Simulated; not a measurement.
# NiS (P6_3/mmc): equation of state, part 3 of 4

Aim: the bulk modulus of NiS (P6_3/mmc) from energies at several volumes around the relaxed one, with shape and atoms relaxed at each.

DFT PBE+U (U_eff = 6.2 eV on Ni 3d), scalar-relativistic, plane waves, PAW. Earlier steps stand in the parts before.

**4. Volume × 0.960**

The input, input.yaml:

```yaml
crystal:
  lattice:
    - [3.4904918492, -0.0005246978, 4.016e-07]
    - [-1.7457003261, 3.0236416597, 0.0]
    - [6.454e-07, 3.726e-07, 5.5492920118]
  atoms:
    - { symbol: Ni, position: [0.0, 0.0, 0.0], spin: 1.6 }
    - { symbol: Ni, position: [0.0, 0.0, 0.5], spin: -1.6 }
    - { symbol: S, position: [0.3333187126, 0.6666593563, 0.2499997842] }
    - { symbol: S, position: [0.6666812874, 0.3333406437, 0.7500002158] }
basis:
  ecutwfc: 300
  ecutrho_ratio: 4
kpoints:
  mp_grid: { grid: [4, 4, 4] }
hamiltonian:
  xc: pbe
  hubbard:
    sites:
      - { species: Ni, l: d, u_eff: 6.2, starting_ns: start.occupation_matrices }
    ns_hold: { iters: 6 }
scf:
  occupations: { method: gaussian, width: 0.05 }
  lower_state_search: "off"
output:
  forces: true
  stress: true
  eigenvalues: true
  populations: true
magnetization:
  spin_polarized: true
relax:
  f_tol: 0.01
  max_steps: 40
  cell: { stress_tol: 0.1, fix: [volume] }
```

The open shells start from the occupation matrices of the run at the neighbouring geometry (file start.occupation_matrices).

Launch:

```bash
$ dft run input.yaml --threads 1 --pin off --max-ram 2560MiB --backend cpu --events-out ev --progress --plain --runs-dir out
```

The log of the run:

```text
Warning: basis.ecutwfc = 300 eV is below the records' recommended 420 eV, and the density's cutoff is lower with it unless basis.ecutrho_ratio is high enough to keep the records' density cutoff: compare with a run at a higher cutoff
Warning: basis.ecutrho_ratio = 4 (ecutrho = 1200 eV) is below the records' recommended 1680 eV
Warning: RAYON_NUM_THREADS=1 ignored (pool sized by the plan → 1); use --threads N
Ni: projections on atomic orbitals take those of the free atom [Ne] 3s2 3p6 3d8 4s2, of charge +0.00 (hamiltonian.pseudopotentials.projection_atoms); the dataset's partial waves leave at most 1.6e-6 of an orbital's norm unspanned inside its sphere
S: projections on atomic orbitals take those of the free atom [Ne] 3s2 3p4, of charge +0.00 (hamiltonian.pseudopotentials.projection_atoms); the dataset's partial waves leave at most 1.6e-7 of an orbital's norm unspanned inside its sphere
hamiltonian.hubbard.sites[].starting_ns: atoms 0, 1 take their starting occupation matrices from start.occupation_matrices, whose run converged (SHA-256 )
Engine: dft, aarch64-unknown-linux-gnu
Pseudopotentials: kind: paw
Pseudopotential: Ni, paw, valence charge 18, recommended cutoff 420 eV (normal), Ni.paw
Pseudopotential: S, paw, valence charge 6, recommended cutoff 420 eV (normal), S.paw
Functional definition: PBE
  parameter kappa = 0.804
  parameter beta = 0.06672455060314922
  exchange = pbe_x(kappa = kappa, mu = beta*pi^2/3)
  correlation = pbe_c(beta = beta)
Crystal: 4 atoms, lattice volume = 58.562 Å³
Basis set: ecut = 300 eV, 687 PW (Γ), exchange–correlation on 40×40×64 points (8 copies of the dense FFT grid, shifted against one another)
Bands: 31, of which v1, the nominal top of the filled ones, is band 24 counted from 1 (23 counted from 0)
Symmetry: 4 space group operations
Space group: C2/m (ITA 12), of the structure as read, at distance tolerance 3.9e-5 Å
Magnetic group: BNS 63.463 (UNI 561), of the structure as read, at distance tolerance 3.9e-5 Å
k-points: 24 of 64
Non-local potential: Ni, projectors of the file, l = 0: 3, l = 1: 2, l = 2: 3, l = 3: 1
Non-local potential: S, projectors of the file, l = 0: 2, l = 1: 2, l = 2: 2
PAW form: soft (Blöchl's): semilocal exchange-correlation on the pseudo side does not see the compensation charge
PAW one-centre angular grid: Ni, 590 points (default); XC on 64 Gauss nodes
PAW one-centre angular grid: S, 110 points (default); XC on 64 Gauss nodes
Initial density: superposition of atomic densities (chi_scale 0.1, normalization cell)
Starting moments: Σ|m| = 3.2 μB on 2 of 4 sites
Starting magnetic order: altermagnet, d-wave, planar spin-momentum locking; spin-degenerate planes through Γ normal to [0 0 1], [2 1 0] of the run's lattice
Initial wavefunctions: pseudopotential atomic-orbital guess
Functional: x = pbe(κ = 0.804, μ = 0.2195149727645171), c = pbe(β = 0.06672455060314922)
SCF iter   1: F=—  HF=-13479.600154 eV  |F-HF|=—  |Δ(HF+E_count)|=         —  Δρ=5.67e-2 (↑5.67e-2 ↓5.67e-2)  dr2=2.60e0  dr2_m=4.93e-1  M=-0.000 μB ∫|m|=2.714 μB  β_m=0.30  ethr=3.10e-3  ⟨swp⟩=4.6  Hψ=5464  notcnv=0
preconditioner: auto → Resta (q_TF=auto, 2.639 Å⁻¹)  ε∞=7.5  [insulator: Δε(μ)=0.435 eV  Ē_g=10.787 eV  σ=0.050 eV  W_gap=1.00  n_scr=22 (ndim 8)  ℏωp=27.4 eV  f_vac=0.000  D(μ)=0.00/eV (n_scr^D=0)  ε∞_Penn≈7.5]
spin=Collinear: Resta preconditioning applied to the charge; magnetization (m = ρ↑ − ρ↓) channel mixes plain (no charge-response kernel on spin).
SCF iter   2: F=—  HF=-13479.776476 eV  |F-HF|=—  |Δ(HF+E_count)|=   1.76e-1  Δρ=3.53e-2 (↑3.53e-2 ↓3.53e-2)  dr2=3.83e-1  dr2_m=3.27e-1  M=0.000 μB ∫|m|=3.046 μB  β_m=1.00  ethr=3.10e-3  ⟨swp⟩=2.5  Hψ=2664  notcnv=0  defer=108
SCF iter   3: F=—  HF=-13479.843339 eV  |F-HF|=—  |Δ(HF+E_count)|=   6.69e-2  Δρ=1.82e-2 (↑1.82e-2 ↓1.82e-2)  dr2=2.24e-1  dr2_m=4.17e-3  M=0.000 μB ∫|m|=3.142 μB  β_m=1.00  ethr=7.98e-4  ⟨swp⟩=3.0  Hψ=2760  notcnv=0  defer=108
SCF iter   4: F=—  HF=-13479.999788 eV  |F-HF|=—  |Δ(HF+E_count)|=   1.56e-1  Δρ=6.59e-3 (↑6.59e-3 ↓6.58e-3)  dr2=4.70e-2  dr2_m=3.59e-4  M=0.000 μB ∫|m|=3.133 μB  β_m=0.30  ethr=4.67e-4  ⟨swp⟩=2.0  Hψ=2582  notcnv=0  defer=116
SCF iter   5: F=—  HF=-13480.078884 eV  |F-HF|=—  |Δ(HF+E_count)|=   7.91e-2  Δρ=3.95e-3 (↑3.95e-3 ↓3.95e-3)  dr2=8.93e-3  dr2_m=4.18e-3  M=0.000 μB ∫|m|=3.199 μB  β_m=1.00  ethr=9.78e-5  ⟨swp⟩=2.0  Hψ=2268  notcnv=0  defer=116
SCF iter   6: F=—  HF=-13480.120673 eV  |F-HF|=—  |Δ(HF+E_count)|=   4.18e-2  Δρ=1.34e-3 (↑1.33e-3 ↓1.34e-3)  dr2=2.51e-3  dr2_m=2.50e-4  M=0.000 μB ∫|m|=3.214 μB  β_m=1.00  ethr=1.86e-5  ⟨swp⟩=2.0  Hψ=2252  notcnv=0  defer=116
SCF iter   7: F=—  HF=-13480.149047 eV  |F-HF|=—  |Δ(HF+E_count)|=   2.84e-2  Δρ=6.67e-4 (↑6.67e-4 ↓6.65e-4)  dr2=7.84e-4  dr2_m=9.93e-6  M=0.000 μB ∫|m|=3.216 μB  β_m=0.30  ethr=5.22e-6  ⟨swp⟩=2.0  Hψ=1940  notcnv=0  defer=116
Mixer restart at iter 7: flushing history
spin-set hold released at iteration 7 (site moments contracting): the magnetisation degrees of freedom join the quasi-Newton model from the next iteration; the mixer history was flushed
SCF iter   8: F=—  HF=-13480.165721 eV  |F-HF|=—  |Δ(HF+E_count)|=         —  Δρ=4.30e-4 (↑4.30e-4 ↓4.30e-4)  dr2=9.08e-5  dr2_m=7.19e-6  M=0.000 μB ∫|m|=3.212 μB  β_m=0.30  ethr=1.63e-6  ⟨swp⟩=2.4  Hψ=2582  notcnv=0  defer=116
SCF iter   9: F=—  HF=-13480.174109 eV  |F-HF|=—  |Δ(HF+E_count)|=   8.39e-3  Δρ=3.25e-4 (↑3.24e-4 ↓3.25e-4)  dr2=4.98e-5  dr2_m=6.27e-6  M=0.000 μB ∫|m|=3.212 μB  β_m=0.65  ethr=1.89e-7  ⟨swp⟩=2.0  Hψ=2747  notcnv=0  defer=116
SCF iter  10: F=—  HF=-13480.182444 eV  |F-HF|=—  |Δ(HF+E_count)|=   8.33e-3  Δρ=6.99e-5 (↑6.97e-5 ↓6.99e-5)  dr2=4.28e-6  dr2_m=1.17e-6  M=0.000 μB ∫|m|=3.212 μB  β_m=0.66  ethr=1.04e-7  ⟨swp⟩=2.0  Hψ=2668  notcnv=0  defer=116
SCF iter  11: F=—  HF=-13480.182449 eV  |F-HF|=—  |Δ(HF+E_count)|=   4.84e-6  Δρ=5.22e-5 (↑5.21e-5 ↓5.22e-5)  dr2=3.15e-6  dr2_m=1.66e-7  M=0.000 μB ∫|m|=3.212 μB  β_m=0.64  ethr=8.92e-9  ⟨swp⟩=2.0  Hψ=2482  notcnv=0  defer=116
SCF iter  12: F=—  HF=-13480.182450 eV  |F-HF|=—  |Δ(HF+E_count)|=   1.08e-6  Δρ=4.66e-5 (↑4.64e-5 ↓4.66e-5)  dr2=2.25e-6  dr2_m=5.13e-7  M=0.000 μB ∫|m|=3.213 μB  β_m=0.79  ethr=6.55e-9  ⟨swp⟩=2.3  Hψ=2346  notcnv=0  defer=116
SCF iter  13: F=—  HF=-13480.182451 eV  |F-HF|=—  |Δ(HF+E_count)|=   1.14e-6  Δρ=3.31e-5 (↑3.31e-5 ↓3.31e-5)  dr2=1.36e-6  dr2_m=1.48e-7  M=0.000 μB ∫|m|=3.213 μB  β_m=0.90  ethr=4.69e-9  ⟨swp⟩=2.2  Hψ=2056  notcnv=0  defer=116
SCF iter  14: F=-13480.182451 eV  HF=-13480.182451 eV  |F-HF|=1.18e-9  |Δ(HF+E_count)|=   1.04e-7  Δρ=4.37e-6 (↑4.37e-6 ↓3.81e-6)  dr2=1.40e-8  dr2_m=3.24e-9  M=0.000 μB ∫|m|=3.213 μB  ethr=2.08e-10  ⟨swp⟩=7.4  Hψ=6551  notcnv=0
SCF 1 converged in 14 iterations: F = -13480.182451 eV  dr2 = 1.40e-8
relax step   1: F+E_penalty+E_count = -13480.18245072 eV  Δ(F+E_penalty+E_count) = +0.000e0 eV  max|allowed force component| = 2.057e-4 eV/Å  Δτ_max = 0.0000 Å  P = +4.208 GPa  Ω = 58.562 Å³  fix = [volume]  reactions: volume +4.208 GPa  (14 SCF iters, dr2 threshold 1.00e-7 eV, accepted)
[... 21 lines left out ...]
relax step   2: F+E_penalty+E_count = -13480.18238189 eV  Δ(F+E_penalty+E_count) = +6.883e-5 eV  max|allowed force component| = 1.095e-3 eV/Å  Δτ_max = 0.0002 Å  P = +4.204 GPa  Ω = 58.562 Å³  energy of the carried Pulay correction = -7.605e-5 eV  fix = [volume]  reactions: volume +4.204 GPa  (13 SCF iters, dr2 threshold 4.03e-8 eV, accepted)
[... 17 lines left out ...]
relax step   3: F+E_penalty+E_count = -13480.18242781 eV  Δ(F+E_penalty+E_count) = -4.592e-5 eV  max|allowed force component| = 4.439e-4 eV/Å  Δτ_max = 0.0001 Å  P = +4.205 GPa  Ω = 58.562 Å³  energy of the carried Pulay correction = -4.245e-5 eV  fix = [volume]  reactions: volume +4.205 GPa  (12 SCF iters, dr2 threshold 2.54e-8 eV, accepted)
[... 19 lines left out ...]
relax step   4: F+E_penalty+E_count = -13480.17660179 eV  Δ(F+E_penalty+E_count) = +5.826e-3 eV  max|allowed force component| = 3.508e-4 eV/Å  Δτ_max = 0.0000 Å  P = +4.226 GPa  Ω = 58.562 Å³  fix = [volume]  reactions: volume +4.226 GPa  stress off target by 6.79e-2 GPa on what of the cell is left free  SCF on the basis re-selected at this cell (its energy is not comparable with the rows above)  (14 SCF iters)
basis re-selected at this cell: Δ(F+E_penalty+E_count) = +5.826e-3 eV, ΔP = +0.021 GPa vs the last step (what re-selecting the basis moved, of the pressure what is left beyond the Pulay correction that the steps carried, after the strain that the cell walked since its last selection, with what the two solves' SCF thresholds leave and, on support functions, any second-order correction that the steps lacked; it is no measure of the basis error at this ecutwfc). This SCF's stress stands 6.79e-2 GPa from its target on what of the cell is left free (relax.cell.stress_tol is 1.00e-1 GPa) and its largest allowed force component is 3.51e-4 eV/Å (relax.f_tol is 1.00e-2 eV/Å): within both
SCF converged after 14 iterations
Magnetization: 0.0000 μB (24.0000 up, 24.0000 down)
Absolute magnetization: 3.2128 μB (∫|ρ↑−ρ↓|, with the PAW one-centre terms)
Spin contamination: 1.7701 ħ² per cell (⟨S²⟩ above its minimum at these occupations)
Per-site moments (μB) at R_I (Å): [(1.4354937466066147, 1.009220517353175), (-1.4354913771518145, 1.0092059497545012), (-4.7027109191332813e-7, 1.0092059497545012), (-4.7027109187668e-7, 1.0092059497545012)]
Free energy (F): -13480.176602 eV
Harris-Foulkes:  -13480.176602 eV  (|F-HF|=2.18e-11)
Internal energy: -13480.176602 eV  (E = F + TS)
E sigma→0 (E₀):  -13480.176602 eV
Fermi energy:    11.836637 eV
--- Per-component energies (eV) ---
  E_band       = -822.389956
  E_kinetic    = 772.890297
  E_local      = -9170.199358  (includes V_loc(G=0)·N_el)
  E_nonlocal   = 1355.549271
  E_hartree    = 3876.992598
  E_xc         = -360.793072
  E_vxc        = -389.546661  (∫ρ·V_xc dr)
  E_hubbard    = 2.904052  (on-site DFT+U / exact-exchange correction)
  E_vhub       = -46.903558  (the Hubbard potential's part of the band-sum identity)
  E_paw        = -4480.225535  (= ΣΔE_a)
  E_vpaw       = -1098.154799  (= ΣTr[D̂ρ^β])
  E_aug_tail   = -0.010727  (compensation charges beyond the density's cutoff)
  E_ewald      = -5477.284127
  E_smearing   = -0.000000  (= −TS)
  E_closure    = 0.000000  (closes the sum)
  Σ components = -13480.176602   (vs F -13480.176602, Δ=0.00e0)
--- Specified on-site occupations, and those of the state reported ---
  electrons in the specified blocks: 16.9778 specified, 17.0038 found
  site 0 (l=d) ↓: largest change of an orbital's occupation 0.0088; electrons 3.5234 specified, 3.5393 found; spectral distance 0.0124
  site 1 (l=d) ↑: largest change of an orbital's occupation 0.0088; electrons 3.5234 specified, 3.5393 found; spectral distance 0.0124
  site 0 (l=d) ↑: largest change of an orbital's occupation 0.0008; electrons 4.9655 specified, 4.9626 found; spectral distance 0.0013
  site 1 (l=d) ↓: largest change of an orbital's occupation 0.0008; electrons 4.9655 specified, 4.9626 found; spectral distance 0.0013
--- Forces (eV/Å), atoms counted from 1 ---
  atom   1  Ni     0.00000000     0.00000000     0.00000000
  atom   2  Ni     0.00000000     0.00000000    -0.00000000
  atom   3  S     -0.00035081    -0.00020254    -0.00004892
  atom   4  S      0.00035081     0.00020254     0.00004892
  max |Σ_I F_I| component: 6.78e-21 eV/Å
--- Stress (GPa, compression-positive) ---
        4.263714       0.006707       0.000334
        0.006707       4.255969       0.000193
        0.000326       0.000188       4.157969
  P = ⅓ Tr σ = 4.2259 GPa (42.259 kbar)
--- Band table (eV; the first three rows and the last of 48) ---
  k-point 0 ↑: bands = ["-93.4670", "-91.6405", "-53.8417", "-53.8050", "-53.8046", "-52.0528", "-52.0297", "-52.0295", "-3.1994", "-1.2122", "4.0078", "4.2854", "4.2860", "5.1542", "5.5288", "5.5292", "6.3928", "6.3932", "7.8173", "9.6659", "9.6664", "10.5412", "10.5422", "10.9646", "13.3577", "13.3580", "15.3101", "15.5399", "18.5819", "18.5853", "21.3312"]
[... 3 lines left out ...]
Occupation matrices written to <dir>
--- Relaxed structure (3 steps of the walk, 3 accepted, 1 SCFs on fresh bases) ---
  F+E_penalty+E_count = -13480.17660179 eV   max|allowed force component| = 3.508e-4 eV/Å   (the final SCF, on the basis selected at the relaxed cell)
  cell:  # Å, volume = 58.5621 Å³
    - [3.4915679879087245, -0.0003194577449223765, -2.0111144826849214e-5]
    - [-1.746060652352751, 3.024265763115194, 5.957668064643089e-12]
    - [-3.1968656282876327e-5, -1.8457123235534553e-5, 5.546248441531496]
  atoms:
    - { symbol: Ni, position: [4.9779761987416524e-37, 9.953328810227325e-37, -8.676466963212343e-36] }
    - { symbol: Ni, position: [-8.470329472543003e-22, 0.0, 0.49999999999999994] }
    - { symbol: S, position: [0.3333387375336624, 0.666669368766831, 0.2500007813191556] }
    - { symbol: S, position: [0.6666612624663374, 0.3333306312331687, 0.7499992186808443] }
--- Löwdin populations: 4 sites ---
  site symbol       q [e]    m [muB]
     0     Ni     17.1166     1.3913
     1     Ni     17.1166    -1.3913
     2      S      6.7322    -0.0000
     3      S      6.7322    -0.0000
  spilling = 0.006299 (of n_electrons = 48.000000)
```

It took 23 s on 1 thread of Arm Neoverse V1, shared host; peak memory 0.36 GiB.

How the relaxation went:

| step | energy from step 1 (meV/atom) | largest force component (eV/Å) | pressure (GPa) | volume (Å³/atom) |
| --- | --- | --- | --- | --- |
| 1 | 0.0 | 0.000 | 4.21 | 14.641 |
| 2 | 0.0 | 0.001 | 4.20 | 14.641 |
| 3 | 0.0 | 0.000 | 4.21 | 14.641 |
| 4 | 1.5 | 0.000 | 4.23 | 14.641 |

Step 1 is the start. Step 4 repeats the geometry before it on a plane-wave basis chosen anew for the final cell, which shifts the energy by +1.5 meV/atom. The run keeps the 4 symmetry operations that it found, so it can't reach a distortion that breaks them.

Read off: volume 14.641 Å³/atom, pressure 4.23 GPa, mesh gap 1.31 eV, moments in the atoms' spheres Ni 1.44, -1.44 μB.

(Continued in part 4 of 4.)
